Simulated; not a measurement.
# Bi: stress in a strained cell, part 2 of 2

Aim: deform Bi (equal xx and yy strain of -3 %) and compute stress, forces and field gradients with LAPW, PAW and all-electron datasets made for the crystal.

DFT PBEsol; a database cell (COD). «Crystal datasets» are all-electron PAW datasets made for this crystal. Earlier steps stand in the parts before.

### 4 PAW with frozen cores

File input.yaml:

```yaml
crystal:
  lattice:
    - [3.2361916, -2.963738, 0.0]
    - [3.2361916, 2.963738, 0.0]
    - [-1.1164506, 0.0, 3.09291]
  atoms:
    - { symbol: Bi, position: [0.2518, 0.2518, 0.149] }
    - { symbol: Bi, position: [0.7482, 0.7482, 0.851] }
kpoints:
  mp_grid: { grid: [8, 8, 11] }
scf:
  occupations: { method: fermi_dirac, width: 0.05 }
hamiltonian:
  xc: pbesol
  pseudopotentials: { kind: paw }
output:
  forces: true
  stress: true
  eigenvalues: true
  efg: { contact_densities: true }
```

Run with:

```bash
> dft run input.yaml --threads 1 --pin off --max-ram 3072MiB --backend cpu --events-out ev --progress --plain --runs-dir out
```

The program printed:

```text
Bi: output.efg is read without spin–orbit coupling, which moves field gradients at and beside such atoms by some per cent and up to a factor of two; PAW files take it under magnetization.noncollinear and magnetization.spin_orbit
Engine: dft
Pseudopotentials: kind: paw
Pseudopotential: Bi, paw, valence charge 15, recommended cutoff 420 eV (normal)
Functional definition: PBEsol
  exchange = pbesol_x
  correlation = pbesol_c
Crystal: 2 atoms, lattice volume = 59.330 Å³
Basis set: ecut = 420 eV, 1155 PW (Γ), exchange–correlation on 60×60×48 points (8 copies of the dense FFT grid, shifted against one another)
Bands: 19, of which v1, the nominal top of the filled ones, is band 15 counted from 1 (14 counted from 0)
Symmetry: 4 space group operations
Space group: C2/m (ITA 12), of the structure as read, at distance tolerance 3.9e-5 Å
k-points: 201 of 704
Non-local potential: Bi, projectors of the file, l = 0: 2, l = 1: 2, l = 2: 2, l = 3: 2
PAW form: soft (Blöchl's): semilocal exchange-correlation on the pseudo side does not see the compensation charge
PAW frozen core: Bi, regenerated for the run's functional, and the local potential with it (the file was generated under x = pbe(κ = 0.804, μ = 0.2195149727645171), c = pbe(β = 0.06672455060314922))
PAW one-centre angular grid: Bi, 590 points (default); XC on 64 Gauss nodes
Initial density: superposition of atomic densities (neutral atoms: chi_scale 0, normalization atom), corrected by the library's trained network
Initial wavefunctions: pseudopotential atomic-orbital guess
Functional: x = pbesol(κ = 0.804, μ = 0.12345679012345678), c = pbesol(β = 0.046)
SCF iter   1: F=—  HF=-24483.871781 eV  |F-HF|=—  |Δ(HF+E_count)|=         —  Δρ=1.59e-3  dr2=1.04e-3  ethr=1.77e-3  ⟨swp⟩=6.2  Hψ=17959  notcnv=0
preconditioner: auto → Kerker (q_TF=auto, 2.435 Å⁻¹)  [metal: Δε(μ)=0.036 eV  Ē_g=20.726 eV  σ=0.050 eV  W_gap=0.18  n_scr=16 (ndim 8)  ℏωp=26.4 eV  f_vac=0.000  D(μ)=0.82/eV (n_scr^D=4)]
SCF iter   2: F=—  HF=-24483.870691 eV  |F-HF|=—  |Δ(HF+E_count)|=   1.09e-3  Δρ=1.01e-3  dr2=4.58e-4  ethr=3.48e-6  ⟨swp⟩=2.6  Hψ=8753  notcnv=0
SCF iter   3: F=—  HF=-24483.870617 eV  |F-HF|=—  |Δ(HF+E_count)|=   7.42e-5  Δρ=3.72e-4  dr2=5.61e-5  ethr=1.53e-6  ⟨swp⟩=2.0  Hψ=6813  notcnv=0
SCF iter   4: F=—  HF=-24483.870602 eV  |F-HF|=—  |Δ(HF+E_count)|=   1.52e-5  Δρ=6.51e-5  dr2=4.34e-6  ethr=1.87e-7  ⟨swp⟩=2.0  Hψ=6813  notcnv=0
SCF iter   5: F=—  HF=-24483.870601 eV  |F-HF|=—  |Δ(HF+E_count)|=   5.44e-7  Δρ=2.19e-5  dr2=5.69e-7  ethr=1.45e-8  ⟨swp⟩=1.7  Hψ=4041  notcnv=0
SCF iter   6: F=-24483.870601 eV  HF=-24483.870601 eV  |F-HF|=1.88e-8  |Δ(HF+E_count)|=   9.19e-8  Δρ=6.22e-6  dr2=3.60e-8  ethr=3.33e-10  ⟨swp⟩=6.7  Hψ=19599  notcnv=0
SCF 1 converged in 6 iterations: F = -24483.870601 eV  dr2 = 3.60e-8
SCF converged after 6 iterations
Free energy (F): -24483.870601 eV
Harris-Foulkes:  -24483.870601 eV  (|F-HF|=1.88e-8)
Internal energy: -24483.863538 eV  (E = F + TS)
E sigma→0 (E₀):  -24483.867070 eV
Entropy (-TS):   -0.007063 eV (-3.531 meV/atom)
Fermi energy:    12.286527 eV
--- Per-component energies (eV) ---
  E_band       = -146.725012
  E_kinetic    = 608.418042
  E_local      = -2790.303533  (includes V_loc(G=0)·N_el)
  E_nonlocal   = 1123.441185
  E_hartree    = 888.159899
  E_xc         = -302.269085
  E_vxc        = -290.575546  (∫ρ·V_xc dr)
  E_paw        = -21018.826009  (= ΣΔE_a)
  E_vpaw       = -574.028924  (= ΣTr[D̂ρ^β])
  E_aug_tail   = -0.000925  (compensation charges beyond the density's cutoff)
  E_ewald      = -2992.662616
  E_core_change = 0.179504  (= ΣΔE_core)
  E_smearing   = -0.007063  (= −TS)
  E_closure    = 0.000000  (closes the sum)
  Σ components = -24483.870601   (vs F -24483.870601, Δ=0.00e0)
--- Forces (eV/Å), atoms counted from 1 ---
  atom   1  Bi     0.01002524     0.00000000     0.03305859
  atom   2  Bi    -0.01002524     0.00000000    -0.03305859
  max |Σ_I F_I| component: 0.00e0 eV/Å
--- Stress (GPa, compression-positive) ---
        6.721711       0.000000       0.559569
        0.000000       5.289601       0.000000
        0.559570       0.000000       4.358481
  P = ⅓ Tr σ = 5.4566 GPa (54.566 kbar)
--- PAW observables at the nuclei: V_zz in 10²¹ V/m², potentials from the cell's mean, atoms counted from 1 ---
  atom   1  Bi V_zz =   -12.983175   η = 0.1135   by run symmetry: allowed
            electrostatic potential = -17833.994244 V   contact ρ = 17883929.728504 e/Å³
  atom   2  Bi V_zz =   -12.983175   η = 0.1135   by run symmetry: allowed
            electrostatic potential = -17833.994244 V   contact ρ = 17883929.728504 e/Å³
--- Band table (eV; the first three rows and the last of 201) ---
  k-point 0: bands = ["-10.8095", "-10.6944", "-10.6632", "-10.6449", "-10.5219", "-10.4745", "-10.4493", "-10.4492", "-10.3872", "-10.2584", "-1.7338", "3.5736", "8.8606", "9.1044", "14.8879", "16.1327", "16.2123", "16.7689", "16.7881"]
  k-point 1: bands = ["-10.8036", "-10.6779", "-10.6588", "-10.6212", "-10.5273", "-10.4825", "-10.4582", "-10.4548", "-10.3893", "-10.2627", "-1.6083", "3.5919", "8.9477", "9.3019", "14.3974", "15.0394", "16.0150", "16.3649", "16.7335"]
  k-point 2: bands = ["-10.7874", "-10.6467", "-10.6331", "-10.5601", "-10.5413", "-10.5054", "-10.4821", "-10.4656", "-10.3958", "-10.2750", "-1.2359", "3.6406", "9.2009", "9.8498", "12.1524", "14.4373", "15.4746", "15.8833", "16.4615"]
  k-point 200: bands = ["-10.6709", "-10.6021", "-10.5902", "-10.5803", "-10.5543", "-10.5223", "-10.4673", "-10.4581", "-10.3579", "-10.3339", "1.8627", "2.8638", "7.9979", "9.2810", "9.3039", "11.1163", "13.1219", "14.0423", "19.5661"]
```

Wall time 13 s (1 thread of Arm Neoverse V1, shared host); peak memory 0.49 GiB.

This run gives: pressure 5.46 GPa; no gap; largest force 0.035 eV/Å; Vzz Bi1 -12.98 (η = 0.11) (10²¹ V/m²).

### 5 Datasets made for this crystal

input.yaml, as its differences from that of step 4:

```diff
@@ -14,3 +14,3 @@
   xc: pbesol
-  pseudopotentials: { kind: paw }
+  pseudopotentials: { kind: all_electron, datasets: crystal }
 output:
```

Run with:

```bash
> dft run input.yaml --threads 1 --pin off --max-ram 3072MiB --backend cpu --events-out ev --progress --plain --runs-dir out
```

The program printed:

```text
hamiltonian.pseudopotentials.datasets: crystal makes datasets for this crystal and solves the spheres of its atoms anew in each pass: cutoff 260.0 eV, the density's 1040.0 eV; for an error of 0.50 meV an atom under PBE, 1.0 meV for the cell; an energy difference from a run of another recipe may be off by several times the error for the cell, under r2SCAN by more, where some 0.1 meV an atom stays at smaller errors; Bi in spheres of 1.376 Å, 15 of its electrons in bands
Bi: output.efg is read without spin–orbit coupling, which moves field gradients at and beside such atoms by some per cent and up to a factor of two; PAW files take it under magnetization.noncollinear and magnetization.spin_orbit
[... 2 set-up lines as earlier in the session ...]
Pseudopotential: Bi, paw, valence charge 15, recommended cutoff 260 eV (normal), Koelling and Harmon's equation, gaussian nucleus
[... 3 set-up lines as earlier in the session ...]
Crystal: 2 atoms, lattice volume = 59.330 Å³
Basis set: ecut = 260 eV, 569 PW (Γ), exchange–correlation on 48×48×36 points (8 copies of the dense FFT grid, shifted against one another)
Bands: 19, of which v1, the nominal top of the filled ones, is band 15 counted from 1 (14 counted from 0)
[... 2 set-up lines as earlier in the session ...]
k-points: 201 of 704
Non-local potential: Bi, projectors of the file, l = 0: 1, l = 1: 1, l = 2: 2
[... 1 set-up line as earlier in the session ...]
PAW one-centre angular grid: Bi, 590 points (default); XC on its mesh's 1809 points in the sphere
Initial density: superposition of atomic densities (neutral atoms: chi_scale 0, normalization atom)
[... 2 set-up lines as earlier in the session ...]
iter 1 solved again at ethr=1.83e-4 eV; its pass at ethr=1.00e-1 eV (dr2=5.50e-2 eV) is discarded
SCF iter   1: F=—  HF=-1171102.821327 eV  |F-HF|=—  |Δ(HF+E_count)|=         —  Δρ=9.80e-3  dr2=5.44e-2  ethr=1.83e-4  ⟨swp⟩=5.4  Hψ=22573  notcnv=0
preconditioner: auto → Kerker (q_TF=auto, 2.435 Å⁻¹)  [metal: Δε(μ)=0.036 eV  Ē_g=20.578 eV  σ=0.050 eV  W_gap=0.18  n_scr=16 (ndim 8)  ℏωp=26.4 eV  f_vac=0.000  D(μ)=0.81/eV (n_scr^D=4)]
SCF iter   2: F=—  HF=-1171102.805092 eV  |F-HF|=—  |Δ(HF+E_count)|=   1.62e-2  Δρ=6.64e-3  dr2=2.55e-2  ethr=1.81e-4  ⟨swp⟩=2.2  Hψ=7013  notcnv=0  defer=17
iter 3 solved again at ethr=4.01e-6 eV; its pass at ethr=8.49e-5 eV (dr2=1.20e-3 eV) is discarded
SCF iter   3: F=—  HF=-1171102.793278 eV  |F-HF|=—  |Δ(HF+E_count)|=   1.18e-2  Δρ=1.40e-3  dr2=1.16e-3  ethr=4.01e-6  ⟨swp⟩=2.0  Hψ=16618  notcnv=0  defer=3
SCF iter   4: F=—  HF=-1171102.792916 eV  |F-HF|=—  |Δ(HF+E_count)|=   3.63e-4  Δρ=7.11e-4  dr2=2.91e-4  ethr=3.87e-6  ⟨swp⟩=2.0  Hψ=6887  notcnv=0  defer=2
SCF iter   5: F=—  HF=-1171102.792911 eV  |F-HF|=—  |Δ(HF+E_count)|=   4.81e-6  Δρ=1.55e-4  dr2=1.24e-5  ethr=9.71e-7  ⟨swp⟩=3.0  Hψ=8861  notcnv=0  defer=2
SCF iter   6: F=—  HF=-1171102.792914 eV  |F-HF|=—  |Δ(HF+E_count)|=   2.60e-6  Δρ=4.41e-5  dr2=1.06e-6  ethr=4.14e-8  ⟨swp⟩=2.5  Hψ=7023  notcnv=0  defer=1
SCF iter   7: F=—  HF=-1171102.792914 eV  |F-HF|=—  |Δ(HF+E_count)|=   2.00e-7  Δρ=1.20e-5  dr2=1.09e-7  ethr=3.52e-9  ⟨swp⟩=2.2  Hψ=6931  notcnv=0  defer=1
SCF iter   8: F=-1171102.792914 eV  HF=-1171102.792914 eV  |F-HF|=2.33e-9  |Δ(HF+E_count)|=   2.28e-8  Δρ=4.69e-6  dr2=1.44e-8  ethr=3.62e-10  ⟨swp⟩=3.0  Hψ=7760  notcnv=0  defer=1
SCF 1 converged in 8 iterations: F = -1171102.792914 eV  dr2 = 1.44e-8
  Residual-converged pass: ⟨swp⟩=3.0  Hψ=9242  notcnv=0  max |occ|·‖R‖ = 5.0e-6 eV (tolerance 5.3e-6 eV)  dr2=1.41e-8  dr2_onsite=3.70e-9  max |Δocc| = 9.8e-10
SCF converged after 8 iterations
Free energy (F): -1171102.792914 eV
Harris-Foulkes:  -1171102.792914 eV  (|F-HF|=2.33e-9)
Internal energy: -1171102.785851 eV  (E = F + TS)
E sigma→0 (E₀):  -1171102.789383 eV
Entropy (-TS):   -0.007063 eV (-3.531 meV/atom)
Past the cutoff: the bands carry plane waves up to 1.75 times it, of which those up to 1.5 times it add -0.000319 eV an atom, each by itself; the spheres take 0.000701 eV an atom off the energy for waves past 1.75 times it
By the cutoff:   a pressure is off by up to 0.009 GPa (1.2 times the spheres' own share and the shells' term, over an atom's volume, and 0.004 GPa: a bound that held against runs at twice the plane waves)
Past the cutoffs: a stress includes 0.0006 GPa for waves and charges beyond them, in addition to the slope of what the spheres take
In the spheres:  the bands' charges fall short by 5.6e-7 e at most (sound up to 1e-3)
Fermi energy:    16.607836 eV
--- Per-component energies (eV) ---
  The terms above E_closure are by the made datasets' own strengths, without shells solved beside the bands.
--- Forces (eV/Å), atoms counted from 1 ---
  atom   1  Bi     0.01032948     0.00000000     0.03348912
  atom   2  Bi    -0.01032948     0.00000000    -0.03348912
  max |Σ_I F_I| component: 0.00e0 eV/Å
--- Stress (GPa, compression-positive) ---
        6.749413       0.000000       0.562389
        0.000000       5.318392       0.000000
        0.562389       0.000000       4.383993
  P = ⅓ Tr σ = 5.4839 GPa (54.839 kbar)
--- PAW observables at the nuclei: V_zz in 10²¹ V/m², potentials from the cell's mean, atoms counted from 1 ---
  atom   1  Bi V_zz =   -13.015760   η = 0.1121   by run symmetry: allowed
            electrostatic potential = -17830.741138 V   contact ρ = 17871084.409598 e/Å³
  atom   2  Bi V_zz =   -13.015760   η = 0.1121   by run symmetry: allowed
            electrostatic potential = -17830.741138 V   contact ρ = 17871084.409598 e/Å³
--- Band table (eV; the first three rows and the last of 201) ---
  k-point 0: bands = ["-6.4969", "-6.3808", "-6.3503", "-6.3312", "-6.2075", "-6.1625", "-6.1372", "-6.1351", "-6.0746", "-5.9464", "2.5880", "7.8960", "13.1822", "13.4249", "19.2103", "20.4530", "20.5331"]
  k-point 1: bands = ["-6.4910", "-6.3642", "-6.3459", "-6.3075", "-6.2129", "-6.1705", "-6.1440", "-6.1428", "-6.0767", "-5.9507", "2.7136", "7.9143", "13.2694", "13.6223", "18.7187", "19.3617", "20.3352"]
  k-point 2: bands = ["-6.4747", "-6.3338", "-6.3196", "-6.2467", "-6.2270", "-6.1932", "-6.1678", "-6.1535", "-6.0832", "-5.9630", "3.0860", "7.9629", "13.5226", "14.1704", "16.4740", "18.7584", "19.7967"]
  k-point 200: bands = ["-6.3573", "-6.2874", "-6.2783", "-6.2683", "-6.2400", "-6.2098", "-6.1546", "-6.1460", "-6.0438", "-6.0219", "6.1850", "7.1861", "12.3191", "13.6028", "13.6252", "15.4374", "17.4443"]
```

Wall time 24 s (1 thread of Arm Neoverse V1, shared host); peak memory 0.62 GiB.

This run gives: pressure 5.48 GPa; no gap; largest force 0.035 eV/Å; Vzz Bi1 -13.02 (η = 0.11) (10²¹ V/m²).

### 6 Stress and forces compared

Stress (GPa, compression positive):

| method | xx | yy | zz | yz | xz | xy |
| --- | --- | --- | --- | --- | --- | --- |
| LAPW | 6.75 | 5.32 | 4.38 | 0.00 | 0.56 | 0.00 |
| PAW | 6.72 | 5.29 | 4.36 | 0.00 | 0.56 | 0.00 |
| crystal datasets | 6.75 | 5.32 | 4.38 | 0.00 | 0.56 | 0.00 |

Forces (eV/Å):

| atom | LAPW x | LAPW y | LAPW z | PAW x | PAW y | PAW z | crystal datasets x | crystal datasets y | crystal datasets z |
| --- | --- | --- | --- | --- | --- | --- | --- | --- | --- |
| Bi1 | 0.010 | 0.000 | 0.033 | 0.010 | 0.000 | 0.033 | 0.010 | 0.000 | 0.033 |
| Bi2 | -0.010 | 0.000 | -0.033 | -0.010 | 0.000 | -0.033 | -0.010 | 0.000 | -0.033 |

```
          method  pressure (GPa)  largest force (eV/Å)  Vzz Bi1 (10²¹ V/m²)  SCF cycles, all passes
            LAPW            5.48                 0.035                    –                       7
             PAW            5.46                 0.035               -12.98                       6
crystal datasets            5.48                 0.035               -13.02                       8
```

### 7 What came out

This closing draws on all 2 parts.

| quantity | value |
| --- | --- |
| pressure | LAPW 5.48, PAW 5.46, crystal datasets 5.48 GPa |
| largest shear or deviatoric stress (LAPW) | 1.27 GPa |

What this shows: The largest part of the stress beyond the pressure is 1.27 GPa in size, in the xx component; the atoms are carried along and not relaxed. No run of the undeformed cell stands beside it, so the pressure holds what the given cell had before the change. PAW: stress within 0.03 GPa of LAPW, forces within 1 meV/Å. Crystal datasets: stress within 0.01 GPa of LAPW, forces within 1 meV/Å. Spin-orbit coupling is left out, though the cell holds Bi; in elements this heavy it can shift bands and gaps by tenths of an eV.
